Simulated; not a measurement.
# ZnGeO3: a trial structure relaxed

Aim: relax ZnGeO3 from this start, structure listed in a database for this formula (R3c, No. 161), and see where it ends.

Computed with an electronic-structure code (DFT PBE, scalar-relativistic, plane waves, PAW, unless a step's input says otherwise).

### Step 1. The starting structure

Symmetry: R3c, No. 161, trigonal system. Conventional cell: a = 5.094 Å, b = 5.094 Å, c = 13.263 Å, α = 90.00°, β = 90.00°, γ = 120.00°. Zn (site symmetry 3) is surrounded by 6 O at 2.00 to 2.30 Å. Ge (site symmetry 3) is surrounded by 6 O at 1.90 to 1.99 Å. O (site symmetry 1) has 2 Ge at 1.90 to 1.99 Å and 2 Zn at 2.00 to 2.30 Å in its first shell of neighbours.

As a file:

```
Zn Ge O
1.0
     2.54687    1.47043    4.42098
    -2.54687    1.47043    4.42098
     0.00000   -2.94087    4.42098
Zn Ge O
2 2 6
Direct
  0.27753 0.27753 0.27753
  0.77753 0.77753 0.77753
  0.50112 0.50112 0.50112
  0.00112 0.00112 0.00112
  0.72731 0.12656 0.36488
  0.12656 0.36488 0.72731
  0.36488 0.72731 0.12656
  0.86488 0.62656 0.22731
  0.62656 0.22731 0.86488
  0.22731 0.86488 0.62656
```

### Step 2. Quick check of gap, pressure and forces

input.yaml

```yaml
crystal:
  lattice:
    - [2.5468670643, 1.4704343852, 4.4209788588]
    - [-2.5468670643, 1.4704343852, 4.4209788588]
    - [0.0, -2.9408687703, 4.4209788588]
  atoms:
    - { symbol: Zn, position: [0.27753, 0.27753, 0.27753] }
    - { symbol: Zn, position: [0.77753, 0.77753, 0.77753] }
    - { symbol: Ge, position: [0.501122, 0.501122, 0.501122] }
    - { symbol: Ge, position: [0.001122, 0.001122, 0.001122] }
    - { symbol: O, position: [0.727314, 0.126559, 0.364876] }
    - { symbol: O, position: [0.126559, 0.364876, 0.727314] }
    - { symbol: O, position: [0.364876, 0.727314, 0.126559] }
    - { symbol: O, position: [0.864876, 0.626559, 0.227314] }
    - { symbol: O, position: [0.626559, 0.227314, 0.864876] }
    - { symbol: O, position: [0.227314, 0.864876, 0.626559] }
basis:
  ecutwfc: 420
kpoints:
  mp_grid: { grid: [6, 6, 6] }
hamiltonian:
  xc: pbe
scf:
  occupations: { method: gaussian, width: 0.1 }
  lower_state_search: "off"
output:
  forces: true
  stress: true
  eigenvalues: true
```

Launch:

```bash
$ dft run input.yaml --threads 1 --pin off --max-ram 2560MiB --backend cpu --events-out ev --progress --plain --runs-dir out
```

Output, cut to the lines that bear on the results:

```text
[...]
SCF converged after 7 iterations
Free energy (F): -18632.365418 eV
[...]
E sigma→0 (E₀):  -18632.365418 eV
Fermi energy:    9.920431 eV
[...]
--- Forces (eV/Å), atoms counted from 1 ---
  atom   1  Zn    -0.00000000     0.00000000     0.01009409
  atom   2  Zn     0.00000000     0.00000000     0.01009409
  atom   3  Ge     0.00000000    -0.00000000    -0.00014088
  atom   4  Ge    -0.00000000    -0.00000000    -0.00014088
  atom   5  O      0.00114113    -0.06945415    -0.00332936
  atom   6  O     -0.06071963     0.03373882    -0.00332936
  atom   7  O      0.05957849     0.03571533    -0.00332936
  atom   8  O      0.06071963     0.03373882    -0.00332936
[...]
--- Stress (GPa, compression-positive) ---
       -0.336481       0.000000      -0.000000
       -0.000000      -0.336481       0.000000
        0.000000       0.000000      -0.018540
  P = ⅓ Tr σ = -0.2305 GPa (-2.305 kbar)
--- Band table (eV; the first three rows and the last of 32) ---
[...]
```

Run time: 14 s. Hardware: 1 thread of Arm Neoverse V2, shared host; peak memory 0.4 GiB.

From the probe: pressure -0.2 GPa, largest force 0.07 eV/Å, gap on this mesh 1.37 eV.

[end of part 1 of 3]
